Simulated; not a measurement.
**Co3W: convergence and cost**

Aim, for Co3W: relax the cell with several choices of dispersion correction.

Computed with an electronic-structure code (DFT r2SCAN, scalar-relativistic, plane waves, PAW for the base; runs at other levels say so in their headings and inputs, unless a step's input says otherwise).

1 further run of the same task is left out (set aside as unsound or not needed). Runs told in other sessions of the task aren't counted.

## Step 1: The system as given

The structure is cubic, space group Pm-3m (No. 221). The conventional cell has a = 3.567 Å, b = 3.567 Å, c = 3.567 Å, α = 90.00°, β = 90.00°, γ = 90.00°. Co (site symmetry 4/mmm) has 8 Co at 2.52 Å and 4 W at 2.52 Å in its first shell of neighbours. Around W (site symmetry m-3m) lie 12 Co at 2.52 Å.

As a file:

```cif
data_structure
_symmetry_space_group_name_H-M 'Pm-3m'
_symmetry_Int_Tables_number 221
_cell_length_a 3.5669
_cell_length_b 3.5669
_cell_length_c 3.5669
_cell_angle_alpha 90.000
_cell_angle_beta 90.000
_cell_angle_gamma 90.000
_cell_volume 45.38
loop_
_atom_site_label
_atom_site_type_symbol
_atom_site_symmetry_multiplicity
_atom_site_Wyckoff_symbol
_atom_site_fract_x
_atom_site_fract_y
_atom_site_fract_z
_atom_site_occupancy
Co1 Co 3 c 0.50000 0.50000 0.00000 1
W1 W 1 a 0.00000 0.00000 0.00000 1
```

Source of the structure: the Materials Project (structure only). It is taken as it stands there.

## Step 2: The base run, which the others are set against

The input, input.yaml:

```yaml
crystal:
  lattice:
    - [3.5668730067, 0.0, 0.0]
    - [0.0, 3.5668730067, 0.0]
    - [0.0, 0.0, 3.5668730067]
  atoms:
    - { symbol: Co, position: [0.5, 0.5, 0.0], spin: -0.54 }
    - { symbol: Co, position: [0.5, 0.0, 0.5], spin: -0.54 }
    - { symbol: Co, position: [0.0, 0.5, 0.5], spin: -0.54 }
    - { symbol: W, position: [0.0, 0.0, 0.0], spin: 0.21 }
basis:
  ecutwfc: 500
kpoints:
  mp_grid: { grid: [12, 12, 12] }
hamiltonian:
  xc: r2scan
scf:
  occupations: { method: gaussian, width: 0.1 }
output:
  forces: true
  stress: true
  eigenvalues: true
  populations: true
magnetization:
  spin_polarized: true
```


## Step 3: Relaxing with dispersion correction D3(BJ)

The input, input.yaml:

```yaml
crystal:
  lattice:
    - [3.5668730067, 0.0, 0.0]
    - [0.0, 3.5668730067, 0.0]
    - [0.0, 0.0, 3.5668730067]
  atoms:
    - { symbol: Co, position: [0.5, 0.5, 0.0], spin: -0.53 }
    - { symbol: Co, position: [0.5, 0.0, 0.5], spin: -0.53 }
    - { symbol: Co, position: [0.0, 0.5, 0.5], spin: -0.53 }
    - { symbol: W, position: [0.0, 0.0, 0.0], spin: 0.2 }
basis:
  ecutwfc: 500
kpoints:
  mp_grid: { grid: [12, 12, 12] }
hamiltonian:
  xc: r2scan
  dispersion: d3bj
scf:
  occupations: { method: gaussian, width: 0.1 }
output:
  forces: true
  stress: true
  eigenvalues: true
  populations: true
magnetization:
  spin_polarized: true
relax:
  adjacent_minimum: "off"
  f_tol: 0.01
  max_steps: 60
  cell: { stress_tol: 0.05 }
```

Started as:

```sh
$ dft run input.yaml --threads 1 --pin off --max-ram 2560MiB --backend cpu --events-out ev --progress --plain --runs-dir out
```

Output:

```text
Warning: the engine holds no damping parameters fitted to this dispersion correction and functional, so the run takes those fitted to r2scan beside the three-body term, which d3bj leaves out (hamiltonian.dispersion, under Limitations)
Warning: RAYON_NUM_THREADS=1 ignored (pool sized by the plan → 1); use --threads N
Engine: dft, x86_64-unknown-linux-gnu
Pseudopotentials: kind: paw
Pseudopotential: Co, paw, valence charge 17, recommended cutoff 500 eV (meta_gga), Co.paw
Pseudopotential: W, paw, valence charge 14, recommended cutoff 500 eV (meta_gga), W.paw
Functional definition: r2SCAN
  parameter k0 = 0.174
  parameter k1 = 0.065
  parameter a1 = 4.9479
  exchange = r2scan_x(k0 = k0, k1 = k1, a1 = a1)
  correlation = r2scan_c
Crystal: 4 atoms, lattice volume = 45.380 Å³
Basis set: ecut = 500 eV, 1189 PW (Γ), exchange–correlation on 108×108×108 points (64 copies of the dense FFT grid, shifted against one another)
Bands: 41, of which v1, the nominal top of the filled ones, is band 33 counted from 1 (32 counted from 0)
Symmetry: 48 space group operations
Space group: Pm-3m (ITA 221), of the structure as read, at distance tolerance 3.6e-5 Å
Magnetic group: BNS 221.92 (UNI 1594), of the structure as read, at distance tolerance 3.6e-5 Å
k-points: 84 of 1728
Non-local potential: Co, projectors of the file, l = 0: 3, l = 1: 2, l = 2: 3, l = 3: 1
Non-local potential: W, projectors of the file, l = 0: 3, l = 1: 2, l = 2: 2, l = 3: 1
PAW form: soft (Blöchl's): semilocal exchange-correlation on the pseudo side does not see the compensation charge
PAW frozen core: Co, regenerated for the run's functional (the file was generated under x = pbe(κ = 0.804, μ = 0.2195149727645171), c = pbe(β = 0.06672455060314922))
PAW frozen core: W, regenerated for the run's functional (the file was generated under x = pbe(κ = 0.804, μ = 0.2195149727645171), c = pbe(β = 0.06672455060314922))
PAW one-centre angular grid: Co, 590 points (default); XC on 160 Gauss nodes
PAW one-centre angular grid: W, 590 points (default); XC on 160 Gauss nodes
Initial density: superposition of atomic densities (chi_scale 0.1, normalization cell)
Starting moments: Σ|m| = 1.79 μB on 4 of 4 sites
Initial wavefunctions: pseudopotential atomic-orbital guess
Functional: x = r2scan, c = r2scan; τ floored in thin density (d = 2e-4 eV/Å³)
SCF iter   1: F=—  HF=-25789.952127 eV  |F-HF|=—  |Δ(HF+E_count)|=         —  Δρ=5.92e-2 (↑5.92e-2 ↓5.47e-2)  dr2=3.37e0  dr2_τ=3.19e-2  dr2_m=1.83e-2  M=-1.054 μB ∫|m|=1.659 μB  β_m=1.00  ethr=3.10e-3  ⟨swp⟩=5.6  Hψ=22095  notcnv=0
Mixer restart at iter 1: flushing history
preconditioner: auto → Kerker (q_TF=auto, 2.897 Å⁻¹)  [metal: Δε(μ)=0.011 eV  Ē_g=6.497 eV  σ=0.100 eV  W_gap=0.06  n_scr=18 (ndim 8)  ℏωp=31.7 eV  f_vac=0.000  D(μ)=2.35/eV (n_scr^D=26)]
spin=Collinear: Kerker preconditioning applied to the charge; magnetization (m = ρ↑ − ρ↓) channel mixes plain (no charge-response kernel on spin).
SCF iter   2: F=—  HF=-25789.212621 eV  |F-HF|=—  |Δ(HF+E_count)|=   7.40e-1  Δρ=2.44e-2 (↑2.44e-2 ↓2.13e-2)  dr2=9.98e-1  dr2_τ=2.38e-2  dr2_m=6.84e-3  M=-1.023 μB ∫|m|=1.764 μB  β_m=1.00  ethr=3.10e-3  ⟨swp⟩=2.3  Hψ=11605  notcnv=0  defer=245  κ⁻¹=1.0e0(r=1)
SCF iter   3: F=—  HF=-25790.378964 eV  |F-HF|=—  |Δ(HF+E_count)|=    1.17e0  Δρ=2.04e-2 (↑2.04e-2 ↓2.00e-2)  dr2=9.58e-1  dr2_τ=2.84e-3  dr2_m=1.23e-3  M=-1.005 μB ∫|m|=1.803 μB  β_m=1.00  ethr=1.53e-3  ⟨swp⟩=2.2  Hψ=8171  notcnv=0  defer=248  κ⁻¹=1.7e-2(r=2)
SCF iter   4: F=—  HF=-25791.864681 eV  |F-HF|=—  |Δ(HF+E_count)|=    1.49e0  Δρ=1.46e-2 (↑1.43e-2 ↓1.46e-2)  dr2=6.25e-1  dr2_τ=1.26e-3  dr2_m=3.68e-4  M=-0.979 μB ∫|m|=1.835 μB  β_m=1.00  ethr=1.47e-3  ⟨swp⟩=2.9  Hψ=10646  notcnv=0  defer=247  κ⁻¹=1.0e-2(r=3)
SCF iter   5: F=—  HF=-25792.171922 eV  |F-HF|=—  |Δ(HF+E_count)|=   3.07e-1  Δρ=8.41e-3 (↑8.41e-3 ↓7.91e-3)  dr2=8.82e-2  dr2_τ=2.80e-3  dr2_m=7.75e-4  M=-0.967 μB ∫|m|=1.886 μB  β_m=1.00  ethr=9.61e-4  ⟨swp⟩=3.0  Hψ=13786  notcnv=0  defer=256  κ⁻¹=1.2e-3(r=4)
SCF iter   6: F=—  HF=-25792.326030 eV  |F-HF|=—  |Δ(HF+E_count)|=         —  Δρ=4.83e-3 (↑4.12e-3 ↓4.83e-3)  dr2=1.93e-2  dr2_τ=3.36e-4  dr2_m=3.38e-4  M=-1.005 μB ∫|m|=1.901 μB  β_m=1.00  ethr=1.36e-4  ⟨swp⟩=3.2  Hψ=13489  notcnv=0  defer=256
Mixer restart at iter 6: flushing history
SCF iter   7: F=—  HF=-25792.344180 eV  |F-HF|=—  |Δ(HF+E_count)|=   1.82e-2  Δρ=5.34e-3 (↑5.34e-3 ↓4.51e-3)  dr2=2.97e-2  dr2_τ=3.43e-4  dr2_m=1.07e-4  M=-1.012 μB ∫|m|=1.913 μB  β_m=1.00  ethr=2.97e-5  ⟨swp⟩=1.0  Hψ=6888  notcnv=0  defer=256  κ⁻¹=1.0e0(r=1)
SCF iter   8: F=—  HF=-25792.318018 eV  |F-HF|=—  |Δ(HF+E_count)|=   2.62e-2  Δρ=6.82e-3 (↑6.82e-3 ↓5.76e-3)  dr2=3.95e-2  dr2_τ=4.73e-4  dr2_m=2.05e-4  M=-1.003 μB ∫|m|=1.898 μB  β_m=1.00  ethr=2.97e-5  ⟨swp⟩=2.0  Hψ=7489  notcnv=0  defer=256  κ⁻¹=5.0e-1(r=2)
SCF iter   9: F=—  HF=-25792.360808 eV  |F-HF|=—  |Δ(HF+E_count)|=   4.28e-2  Δρ=2.19e-3 (↑2.19e-3 ↓1.83e-3)  dr2=7.63e-3  dr2_τ=2.04e-5  dr2_m=3.49e-5  M=-1.021 μB ∫|m|=1.932 μB  β_m=1.00  ethr=2.97e-5  ⟨swp⟩=2.0  Hψ=13517  notcnv=0  defer=256  κ⁻¹=4.3e-3(r=3)
SCF iter  10: F=—  HF=-25792.361432 eV  |F-HF|=—  |Δ(HF+E_count)|=   6.25e-4  Δρ=1.13e-3 (↑1.13e-3 ↓8.13e-4)  dr2=1.47e-3  dr2_τ=7.66e-6  dr2_m=1.76e-5  M=-1.023 μB ∫|m|=1.940 μB  β_m=1.00  ethr=1.17e-5  ⟨swp⟩=1.5  Hψ=8146  notcnv=0  defer=252  κ⁻¹=2.2e-3(r=4)
SCF iter  11: F=—  HF=-25792.362069 eV  |F-HF|=—  |Δ(HF+E_count)|=   6.37e-4  Δρ=1.97e-4 (↑1.97e-4 ↓1.23e-4)  dr2=2.30e-5  dr2_τ=3.13e-7  dr2_m=2.03e-6  M=-1.026 μB ∫|m|=1.950 μB  β_m=1.00  ethr=2.27e-6  ⟨swp⟩=2.1  Hψ=9448  notcnv=0  defer=250  κ⁻¹=3.7e-4(r=5)
SCF iter  12: F=—  HF=-25792.362093 eV  |F-HF|=—  |Δ(HF+E_count)|=   2.43e-5  Δρ=8.61e-5 (↑8.36e-5 ↓8.61e-5)  dr2=1.05e-5  dr2_τ=5.21e-8  dr2_m=8.10e-8  M=-1.027 μB ∫|m|=1.952 μB  β_m=1.00  ethr=3.53e-8  ⟨swp⟩=2.0  Hψ=12458  notcnv=0  defer=250  κ⁻¹=5.0e-5(r=6)
SCF iter  13: F=—  HF=-25792.362103 eV  |F-HF|=—  |Δ(HF+E_count)|=   1.02e-5  Δρ=4.02e-5 (↑2.31e-5 ↓4.02e-5)  dr2=1.00e-6  dr2_τ=6.81e-8  dr2_m=8.27e-8  M=-1.027 μB ∫|m|=1.954 μB  β_m=1.00  ethr=1.61e-8  ⟨swp⟩=2.0  Hψ=12357  notcnv=0  defer=250  κ⁻¹=9.5e-6(r=7)
SCF iter  14: F=—  HF=-25792.362105 eV  |F-HF|=—  |Δ(HF+E_count)|=   1.60e-6  Δρ=2.37e-5 (↑2.37e-5 ↓2.13e-5)  dr2=6.48e-7  dr2_τ=8.41e-9  dr2_m=3.79e-9  M=-1.028 μB ∫|m|=1.954 μB  β_m=1.00  ethr=1.54e-9  ⟨swp⟩=2.0  Hψ=12361  notcnv=0  defer=250  κ⁻¹=3.0e-6(r=8)
SCF iter  15: F=—  HF=-25792.362105 eV  |F-HF|=—  |Δ(HF+E_count)|=   2.69e-7  Δρ=1.57e-5 (↑1.57e-5 ↓1.16e-5)  dr2=1.95e-7  dr2_τ=3.15e-9  dr2_m=8.82e-9  M=-1.028 μB ∫|m|=1.954 μB  β_m=1.00  ethr=9.98e-10  ⟨swp⟩=2.0  Hψ=9300  notcnv=0  defer=250  κ⁻¹=1.2e-6(r=8)
SCF iter  16: F=—  HF=-25792.362105 eV  |F-HF|=—  |Δ(HF+E_count)|=   2.94e-8  Δρ=4.98e-6 (↑4.80e-6 ↓4.98e-6)  dr2=1.72e-8  dr2_τ=5.82e-10  dr2_m=4.70e-10  M=-1.027 μB ∫|m|=1.955 μB  β_m=1.00  ethr=2.99e-10  ⟨swp⟩=2.0  Hψ=12369  notcnv=0  defer=250  κ⁻¹=1.5e-7(r=8)
SCF iter  17: F=—  HF=-25792.362105 eV  |F-HF|=—  |Δ(HF+E_count)|=   4.35e-8  Δρ=3.37e-6 (↑3.37e-6 ↓3.35e-6)  dr2=8.57e-9  dr2_τ=3.80e-10  dr2_m=3.87e-10  M=-1.027 μB ∫|m|=1.955 μB  β_m=1.00  ethr=2.65e-11  ⟨swp⟩=2.0  Hψ=9669  notcnv=0  defer=250  κ⁻¹=1.8e-7(r=8)
SCF iter  18: F=-25792.362105 eV  HF=-25792.362105 eV  |F-HF|=2.16e-8  |Δ(HF+E_count)|=   5.49e-8  Δρ=5.28e-6 (↑5.28e-6 ↓2.71e-6)  dr2=2.80e-8  dr2_τ=2.35e-10  dr2_m=1.02e-9  M=-1.028 μB ∫|m|=1.955 μB  ethr=1.32e-11  ⟨swp⟩=8.2  Hψ=26351  notcnv=0
SCF 1 converged in 18 iterations: F = -25792.362105 eV  dr2 = 2.80e-8
relax step   1: F+E_penalty+E_count = -25792.36210471 eV  Δ(F+E_penalty+E_count) = +0.000e0 eV  max|allowed force component| = 9.499e-29 eV/Å  Δτ_max = 0.0000 Å  P = -4.027 GPa  Ω = 45.380 Å³  (18 SCF iters, dr2 threshold 1.00e-7 eV, accepted)
[... 22 lines left out ...]
relax step   2: F+E_penalty+E_count = -25792.37022349 eV  Δ(F+E_penalty+E_count) = -8.119e-3 eV  max|allowed force component| = 9.861e-30 eV/Å  Δτ_max = 0.0000 Å  P = -0.469 GPa  Ω = 44.835 Å³  energy of the carried Pulay correction = +4.006e-4 eV  (13 SCF iters, dr2 threshold 4.00e-7 eV, accepted)
[... 15 lines left out ...]
relax step   3: F+E_penalty+E_count = -25792.37037723 eV  Δ(F+E_penalty+E_count) = -1.537e-4 eV  max|allowed force component| = 2.288e-29 eV/Å  Δτ_max = 0.0000 Å  P = +0.013 GPa  Ω = 44.764 Å³  energy of the carried Pulay correction = +4.530e-4 eV  (11 SCF iters, dr2 threshold 4.00e-7 eV, accepted)
[... 16 lines left out ...]
relax step   4: F+E_penalty+E_count = -25792.36993610 eV  Δ(F+E_penalty+E_count) = +4.411e-4 eV  max|allowed force component| = 4.904e-29 eV/Å  Δτ_max = 0.0000 Å  P = +0.001 GPa  Ω = 44.764 Å³  stress off target by 5.96e-4 GPa  SCF on the basis re-selected at this cell (its energy is not comparable with the rows above)  (12 SCF iters)
basis re-selected at this cell: Δ(F+E_penalty+E_count) = +4.411e-4 eV, ΔP = -0.012 GPa vs the last step (what re-selecting the basis moved, of the pressure what is left beyond the Pulay correction that the steps carried, after the strain that the cell walked since its last selection, with what the two solves' SCF thresholds leave and, on support functions, any second-order correction that the steps lacked; it is no measure of the basis error at this ecutwfc). This SCF's stress stands 5.96e-4 GPa from its target on what of the cell is left free (relax.cell.stress_tol is 5.00e-2 GPa) and its largest allowed force component is 4.90e-29 eV/Å (relax.f_tol is 1.00e-2 eV/Å): within both
SCF converged after 12 iterations
Stability not checked: this state was not tested for a lower state beside it, because the mixer in use, unlike msr1, does not test its closes by its own steps (another_mixer; see scf.mixing.algorithm and scf.lower_state_search)
Magnetization: -1.0130 μB (31.9935 up, 33.0065 down)
Absolute magnetization: 1.9055 μB (∫|ρ↑−ρ↓|, with the PAW one-centre terms)
Spin contamination: 0.0967 ħ² per cell (⟨S²⟩ above its minimum at these occupations)
Per-site moments (μB) at R_I (Å): [(-0.47203502617423887, 1.035662255949132), (-0.472035026174239, 1.035662255949132), (-0.47203502617423876, 1.035662255949132), (0.17137517553669, 1.035662255949132)]
Free energy (F): -25792.369936 eV
Harris-Foulkes:  -25792.369936 eV  (|F-HF|=2.55e-11)
Internal energy: -25792.363732 eV  (E = F + TS)
E sigma→0 (E₀):  -25792.366834 eV
Entropy (-TS):   -0.006204 eV (-1.551 meV/atom)
Fermi energy:    21.856201 eV
--- Per-component energies (eV) ---
  E_band       = -757.061145
  E_kinetic    = 1826.588014
  E_local      = -9089.377997  (includes V_loc(G=0)·N_el)
  E_nonlocal   = 1367.117549
  E_hartree    = 3847.381163
  E_xc         = -726.157869
  E_vxc        = -956.294774  (∫ρ·V_xc dr)
  E_paw        = -13164.722517  (= ΣΔE_a)
  E_vpaw       = -1658.009123  (= ΣTr[D̂ρ^β])
  E_aug_tail   = 0.000067  (compensation charges beyond the density's cutoff)
  E_vtau       = 58.153089  (kinetic-family band-sum trace: ∫τ·v_τ [+ j·A + Jᵃ·Aᵃ] dr)
  E_ewald      = -9850.728737
  E_disp       = -0.989838  (pairwise vdW)
  E_core_change = -1.473567  (= ΣΔE_core)
  E_smearing   = -0.006204  (= −TS)
  E_closure    = -0.000000  (closes the sum)
  Σ components = -25792.369936   (vs F -25792.369936, Δ=0.00e0)
--- Forces (eV/Å), atoms counted from 1 ---
  atom   1  Co    -0.00000000    -0.00000000    -0.00000000
  atom   2  Co     0.00000000     0.00000000    -0.00000000
  atom   3  Co     0.00000000     0.00000000     0.00000000
  atom   4  W     -0.00000000     0.00000000     0.00000000
  max |Σ_I F_I| component: 4.42e-29 eV/Å
--- Stress (GPa, compression-positive) ---
        0.000596      -0.000000      -0.000000
       -0.000000       0.000596       0.000000
       -0.000000       0.000000       0.000596
  P = ⅓ Tr σ = 0.0006 GPa (0.006 kbar)
--- Band table (eV; the first three rows and the last of 168) ---
  k-point 0 ↑: bands = ["-76.4606", "-76.4101", "-76.4101", "-54.7147", "-38.4159", "-38.4159", "-38.4159", "-38.3392", "-38.3392", "-38.3392", "-38.0708", "-38.0708", "-38.0708", "-18.3181", "-18.3181", "-18.3181", "11.4247", "15.3462", "15.3462", "16.9229", "16.9229", "16.9229", "16.9610", "20.0951", "20.0951", "20.0951", "21.2175", "21.2175", "22.0445", "22.7885", "22.7885", "22.7885", "23.8446", "23.8446", "24.3237", "24.3237", "24.3237", "25.1863", "25.1863", "25.1863", "32.7357"]
[... 3 lines left out ...]
--- Relaxed structure (3 steps of the walk, 3 accepted, 1 SCFs on fresh bases) ---
  F+E_penalty+E_count = -25792.36993610 eV   max|allowed force component| = 4.904e-29 eV/Å   (the final SCF, on the basis selected at the relaxed cell)
  cell:  # Å, volume = 44.7639 Å³
    - [3.5506608688513404, -3.530871564709932e-34, -4.8148248609680886e-35]
    - [-2.8888949165808538e-34, 3.5506608688513404, 0.0]
    - [1.4444474582904269e-34, 0.0, 3.5506608688513404]
  atoms:
    - { symbol: Co, position: [0.5, 0.5, -6.4012714806708086e-49] }
    - { symbol: Co, position: [0.5, 3.866823131592364e-37, 0.5] }
    - { symbol: Co, position: [-3.515293756063656e-37, 0.5, 0.5] }
    - { symbol: W, position: [6.3275287610361105e-37, -1.7576468779842012e-37, 2.4298271951311745e-48] }
--- Löwdin populations: 4 sites ---
  site symbol       q [e]    m [muB]
     0     Co     16.7630    -0.4717
     1     Co     16.7630    -0.4717
     2     Co     16.7630    -0.4717
     3      W     13.9278     0.2905
  spilling = 0.012049 (of n_electrons = 65.000000)
```

It took 2.7 min on 1 thread of Intel Xeon Platinum 8488C (Sapphire Rapids), shared host; peak memory 0.74 GiB.

The steps of the relaxation:

| step | energy from step 1 (eV/cell) | largest force component (eV/Å) | pressure (GPa) | volume (Å³) |
| --- | --- | --- | --- | --- |
| 1 | 0.0000 | 0.0000 | -4.03 | 45.38 |
| 2 | -0.0081 | 0.0000 | -0.47 | 44.83 |
| 3 | -0.0083 | 0.0000 | 0.01 | 44.76 |
| 4 | -0.0078 | 0.0000 | 0.00 | 44.76 |

Step 1 is the start. Step 4 repeats the geometry before it on a plane-wave basis chosen anew for that cell, so its energy need not be comparable with the rows above.

|  | before | after | change |
| --- | --- | --- | --- |
| a (Å) | 3.567 | 3.551 | -0.5 % |
| b (Å) | 3.567 | 3.551 | -0.5 % |
| c (Å) | 3.567 | 3.551 | -0.5 % |
| volume (Å³/atom) | 11.34 | 11.19 | -1.4 % |
| shortest distance (Å) | 2.522 | 2.511 | -0.5 % |
| space group (0.01 Å) | Pm-3m | Pm-3m | same |

The run keeps the 48 symmetry operations of the start, so it could not have lowered the symmetry.

Read-out: -6448.0917 eV/atom at zero smearing, volume 11.19 Å³/atom and no gap on the mesh. Site moments in spheres: Co -0.47 (×3), W +0.17 μB; cell moment -1.01 μB. The log warns that the dispersion damping parameters are borrowed.

(Continued in part 2 of 4.)
